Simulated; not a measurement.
**CdAu: energies, forces and stress near the listed structure**

Aim: see how energy, forces, stress and gap of CdAu answer to swapped elements, distortions that keep the symmetry. Nothing is relaxed unless a step says so.

The COD cell was measured well above room temperature, so it is larger than a cold one.

Program: an electronic-structure code. Level of theory: DFT PBE, scalar-relativistic, plane waves, PAW. These are calculated values, not measurements.

1 further run of the same task is left out (set aside as unsound or not needed).

## Step 1: The structure to begin with

It takes space group Pm-3m (No. 221, cubic). Conventional cell: a = 3.340 Å, b = 3.340 Å, c = 3.340 Å, α = 90.00°, β = 90.00°, γ = 90.00°. Around Cd (site symmetry m-3m) lie 8 Au at 2.89 Å. Au (site symmetry m-3m) has 8 Cd at 2.89 Å as nearest neighbours.

Coordinates:

```cif
data_structure
_symmetry_space_group_name_H-M 'P 1'
_symmetry_Int_Tables_number 1
_cell_length_a 3.3400
_cell_length_b 3.3400
_cell_length_c 3.3400
_cell_angle_alpha 90.000
_cell_angle_beta 90.000
_cell_angle_gamma 90.000
_cell_volume 37.26
loop_
_atom_site_label
_atom_site_type_symbol
_atom_site_fract_x
_atom_site_fract_y
_atom_site_fract_z
_atom_site_occupancy
Cd1 Cd 0.50000 0.50000 0.50000 1
Au1 Au 0.00000 0.00000 0.00000 1
```

The structure comes from the Crystallography Open Database.

## Step 2: A change within the space group

What differs from the listed cell: strain xx, yy, zz, yz, xz, xy = +3.1, +3.1, +3.1, +0.0, +0.0, +0.0 %.

Input file input.yaml:

```yaml
crystal:
  lattice:
    - [3.4420704, 0.0, 0.0]
    - [0.0, 3.4420704, 0.0]
    - [0.0, 0.0, 3.4420704]
  atoms:
    - { symbol: Cd, position: [0.5, 0.5, 0.5] }
    - { symbol: Au, position: [0.0, 0.0, 0.0] }
basis:
  ecutwfc: 420
kpoints:
  mp_grid: { grid: [12, 12, 12] }
hamiltonian:
  xc: pbe
scf:
  occupations: { method: gaussian, width: 0.1 }
output:
  forces: true
  stress: true
  eigenvalues: true
```

Started as:

```
$ dft run input.yaml --threads 1 --pin off --max-ram 1331MiB --backend cpu --events-out ev --progress --plain --runs-dir out
```

Output (excerpt; [...] marks lines left out):

```text
Warning: RAYON_NUM_THREADS=1 ignored (pool sized by the plan → 1); use --threads N
[...]
Pseudopotentials: kind: paw
Pseudopotential: Cd, paw, valence charge 20, recommended cutoff 420 eV (normal), Cd.paw
Pseudopotential: Au, paw, valence charge 19, recommended cutoff 420 eV (normal), Au.paw
Functional definition: PBE
[...]
Crystal: 2 atoms, lattice volume = 40.781 Å³
Basis set: ecut = 420 eV, 799 PW (Γ), exchange–correlation on 48×48×48 points (8 copies of the dense FFT grid, shifted against one another)
Bands: 24, of which v1, the nominal top of the filled ones, is band 20 counted from 1 (19 counted from 0)
Symmetry: 48 space group operations
Space group: Pm-3m (ITA 221), of the structure as read, at distance tolerance 3.4e-5 Å
k-points: 84 of 1728
[...]
SCF iter   1: F=—  HF=-21404.116852 eV  |F-HF|=—  |Δ(HF+E_count)|=         —  Δρ=1.28e-3  dr2=5.77e-4  ethr=1.77e-3  ⟨swp⟩=5.7  Hψ=7932  notcnv=0
[...]
SCF iter   6: F=-21404.117661 eV  HF=-21404.117661 eV  |F-HF|=1.20e-9  |Δ(HF+E_count)|=   2.74e-8  Δρ=3.67e-6  dr2=2.45e-9  ethr=2.56e-10  ⟨swp⟩=5.2  Hψ=6599  notcnv=0
[...]
SCF converged after 6 iterations
Free energy (F): -21404.117661 eV
[...]
E sigma→0 (E₀):  -21404.116215 eV
Entropy (-TS):   -0.002892 eV (-1.446 meV/atom)
Fermi energy:    16.116486 eV
[...]
--- Forces (eV/Å), atoms counted from 1 ---
  atom   1  Cd     0.00000000    -0.00000000    -0.00000000
  atom   2  Au    -0.00000000     0.00000000     0.00000000
[...]
--- Stress (GPa, compression-positive) ---
       -3.785155       0.000000       0.000000
        0.000000      -3.785155       0.000000
        0.000000       0.000000      -3.785155
  P = ⅓ Tr σ = -3.7852 GPa (-37.852 kbar)
--- Band table (eV; the first three rows and the last of 84) ---
  k-point 0: bands = ["-89.4875", "-86.6393", "-47.6943", "-47.6943", "-47.6943", "-40.9209", "-40.9209", "-40.9209", "6.9694", "6.9694", "7.2391", "7.5284", "7.5284", "7.5284", "11.4815", "11.4815", "12.6014", "12.6014", "12.6014", "20.7302", "20.7302", "20.7302", "23.1351", "27.1563"]
[...]
```

Wall time 3 s (1 thread of an Arm CPU, shared host); peak memory 0.41 GiB.

## Step 3: One element swapped, cell strained: Au → Ag, first probe

Against the listed cell: Ag takes all sites of Au, and lengths are scaled by 1.019 as a first guess of the size; strain xx, yy, zz, yz, xz, xy = -3.6, -3.6, -3.6, +0.0, +0.0, +0.0 %.

Input file input.yaml:

```yaml
crystal:
  lattice:
    - [3.2802212526, 0.0, 0.0]
    - [0.0, 3.2802212526, 0.0]
    - [0.0, 0.0, 3.2802212526]
  atoms:
    - { symbol: Cd, position: [0.5, 0.5, 0.5] }
    - { symbol: Ag, position: [0.0, 0.0, 0.0] }
basis:
  ecutwfc: 420
kpoints:
  mp_grid: { grid: [6, 6, 6] }
hamiltonian:
  xc: pbe
scf:
  occupations: { method: gaussian, width: 0.1 }
output:
  forces: true
  stress: true
  eigenvalues: true
```

Started as:

```
$ dft run input.yaml --threads 1 --pin off --max-ram 1331MiB --backend cpu --events-out ev --progress --plain --runs-dir out
```

Output (excerpt; [...] marks lines left out):

```text
[...]
SCF converged after 6 iterations
Free energy (F): -15844.963829 eV
[...]
E sigma→0 (E₀):  -15844.959969 eV
Entropy (-TS):   -0.007719 eV (-3.860 meV/atom)
Fermi energy:    17.860450 eV
[...]
--- Forces (eV/Å), atoms counted from 1 ---
  atom   1  Cd     0.00000000    -0.00000000    -0.00000000
  atom   2  Ag    -0.00000000     0.00000000     0.00000000
[...]
--- Stress (GPa, compression-positive) ---
        9.879711      -0.000000       0.000000
        0.000000       9.879711       0.000000
        0.000000       0.000000       9.879711
  P = ⅓ Tr σ = 9.8797 GPa (98.797 kbar)
--- Band table (eV; the first three rows and the last of 20) ---
  k-point 0: bands = ["-85.1529", "-74.7898", "-46.2017", "-46.2017", "-46.2017", "-38.2582", "-38.2582", "-38.2582", "8.2161", "8.2161", "8.6929", "9.0133", "9.0133", "9.0133", "12.4730", "12.4730", "13.4290", "13.4290", "13.4290", "22.9451", "22.9451", "22.9451", "28.0601", "28.9536"]
[...]
```

Wall time 1 s (1 thread of an Arm CPU, shared host); peak memory 0.35 GiB.

## Step 4: One element swapped, cell strained: Au → Ag

Changes to input.yaml since step 3:

```diff
@@ -11,3 +11,3 @@
 kpoints:
-  mp_grid: { grid: [6, 6, 6] }
+  mp_grid: { grid: [12, 12, 12] }
 hamiltonian:
```

Started as:

```
$ dft run input.yaml --threads 1 --pin off --max-ram 1331MiB --backend cpu --events-out ev --progress --plain --runs-dir out
```

Output (excerpt; [...] marks lines left out):

```text
Warning: RAYON_NUM_THREADS=1 ignored (pool sized by the plan → 1); use --threads N
[...]
[... 2 set-up lines as earlier in the session ...]
Pseudopotential: Ag, paw, valence charge 19, recommended cutoff 420 eV (normal), Ag.paw
[... 1 set-up line as earlier in the session ...]
[...]
Crystal: 2 atoms, lattice volume = 35.295 Å³
Basis set: ecut = 420 eV, 739 PW (Γ), exchange–correlation on 48×48×48 points (8 copies of the dense FFT grid, shifted against one another)
Bands: 24, of which v1, the nominal top of the filled ones, is band 20 counted from 1 (19 counted from 0)
[... 1 set-up line as earlier in the session ...]
Space group: Pm-3m (ITA 221), of the structure as read, at distance tolerance 3.3e-5 Å
k-points: 84 of 1728
[...]
SCF iter   1: F=—  HF=-15845.039133 eV  |F-HF|=—  |Δ(HF+E_count)|=         —  Δρ=2.19e-3  dr2=1.92e-3  ethr=1.77e-3  ⟨swp⟩=5.3  Hψ=7672  notcnv=0
[...]
SCF iter   6: F=-15845.039422 eV  HF=-15845.039422 eV  |F-HF|=1.24e-8  |Δ(HF+E_count)|=   1.91e-8  Δρ=9.06e-6  dr2=2.12e-8  ethr=2.56e-10  ⟨swp⟩=5.2  Hψ=6861  notcnv=0
[...]
SCF converged after 6 iterations
Free energy (F): -15845.039422 eV
[...]
E sigma→0 (E₀):  -15845.038137 eV
Entropy (-TS):   -0.002571 eV (-1.286 meV/atom)
Fermi energy:    17.819014 eV
[...]
--- Forces (eV/Å), atoms counted from 1 ---
  atom   1  Cd     0.00000000    -0.00000000    -0.00000000
  atom   2  Ag    -0.00000000    -0.00000000    -0.00000000
[...]
--- Stress (GPa, compression-positive) ---
        9.460695       0.000000       0.000000
       -0.000000       9.460695       0.000000
       -0.000000       0.000000       9.460695
  P = ⅓ Tr σ = 9.4607 GPa (94.607 kbar)
--- Band table (eV; the first three rows and the last of 84) ---
  k-point 0: bands = ["-85.1620", "-74.7834", "-46.2106", "-46.2106", "-46.2106", "-38.2520", "-38.2520", "-38.2520", "8.2098", "8.2098", "8.6923", "9.0059", "9.0059", "9.0059", "12.4775", "12.4775", "13.4333", "13.4333", "13.4333", "22.9444", "22.9444", "22.9444", "28.0601", "28.9530"]
[...]
```

Wall time 2.7 s (1 thread of an Arm CPU, shared host); peak memory 0.41 GiB.

## Step 5: A change within the space group

The change: strain xx, yy, zz, yz, xz, xy = -2.8, -2.8, -2.8, +0.0, +0.0, +0.0 %.

Input file input.yaml:

```yaml
crystal:
  lattice:
    - [3.2457786, 0.0, 0.0]
    - [0.0, 3.2457786, 0.0]
    - [0.0, 0.0, 3.2457786]
  atoms:
    - { symbol: Cd, position: [0.5, 0.5, 0.5] }
    - { symbol: Au, position: [0.0, 0.0, 0.0] }
basis:
  ecutwfc: 420
kpoints:
  mp_grid: { grid: [12, 12, 12] }
hamiltonian:
  xc: pbe
scf:
  occupations: { method: gaussian, width: 0.1 }
output:
  forces: true
  stress: true
  eigenvalues: true
  populations: true
```

Started as:

```
$ dft run input.yaml --threads 1 --pin off --max-ram 1331MiB --backend cpu --events-out ev --progress --plain --runs-dir out
```

Output (excerpt; [...] marks lines left out):

```text
Warning: RAYON_NUM_THREADS=1 ignored (pool sized by the plan → 1); use --threads N
[...]
[... 4 set-up lines as earlier in the session ...]
[...]
Crystal: 2 atoms, lattice volume = 34.195 Å³
Basis set: ecut = 420 eV, 691 PW (Γ), exchange–correlation on 48×48×48 points (8 copies of the dense FFT grid, shifted against one another)
Bands: 24, of which v1, the nominal top of the filled ones, is band 20 counted from 1 (19 counted from 0)
[... 1 set-up line as earlier in the session ...]
Space group: Pm-3m (ITA 221), of the structure as read, at distance tolerance 3.2e-5 Å
k-points: 84 of 1728
[...]
SCF iter   1: F=—  HF=-21403.924621 eV  |F-HF|=—  |Δ(HF+E_count)|=         —  Δρ=2.83e-3  dr2=2.96e-3  ethr=1.77e-3  ⟨swp⟩=5.3  Hψ=7777  notcnv=0
[...]
SCF iter   6: F=-21403.924598 eV  HF=-21403.924598 eV  |F-HF|=4.92e-9  |Δ(HF+E_count)|=   7.61e-9  Δρ=6.06e-6  dr2=7.15e-9  ethr=2.28e-10  ⟨swp⟩=3.3  Hψ=7850  notcnv=0
[...]
SCF converged after 6 iterations
Free energy (F): -21403.924598 eV
[...]
E sigma→0 (E₀):  -21403.923628 eV
Entropy (-TS):   -0.001939 eV (-0.970 meV/atom)
Fermi energy:    20.279800 eV
[...]
--- Forces (eV/Å), atoms counted from 1 ---
  atom   1  Cd     0.00000000     0.00000000     0.00000000
  atom   2  Au    -0.00000000    -0.00000000     0.00000000
[...]
--- Stress (GPa, compression-positive) ---
       17.091109      -0.000000      -0.000000
       -0.000000      17.091109       0.000000
       -0.000000       0.000000      17.091109
  P = ⅓ Tr σ = 17.0911 GPa (170.911 kbar)
--- Band table (eV; the first three rows and the last of 84) ---
[... band rows left out ...]
[...]
--- Löwdin populations: 2 sites ---
  site symbol       q [e]
     0     Cd     19.1651
     1     Au     19.1732
  spilling = 0.016966 (of n_electrons = 39.000000)
```

It took 3.6 s on 1 thread of an Arm CPU, shared host; peak memory 0.4 GiB.

Site by site:

| atom | Löwdin electrons |
| --- | --- |
| Cd1 | 19.17 |
| Au2 | 19.17 |

The Löwdin counts miss 0.66 of the 39 electrons, which the atomic orbitals do not span, so they are no charges.

## Step 6: Summary of results

```
step                                         case  energy (meV/atom)  pressure (GPa)  largest force (eV/Å)  gap on the mesh (eV)
   2              a change within the space group               +0.0            -3.8                  0.00                  0.00
   4  one element swapped, cell strained: Au → Ag                n/a             9.5                  0.00                  0.00
   5              a change within the space group              +96.3            17.1                  0.00                  0.00
```

Energies are counted from step 2, with the smearing taken to zero. Other atoms or functionals have another zero of energy (n/a). A gap of 0.00 means none on the mesh at this level.

In words: The distorted cells of the listed formula and level show no gap on the mesh. Spin-orbit coupling is left out for Au.
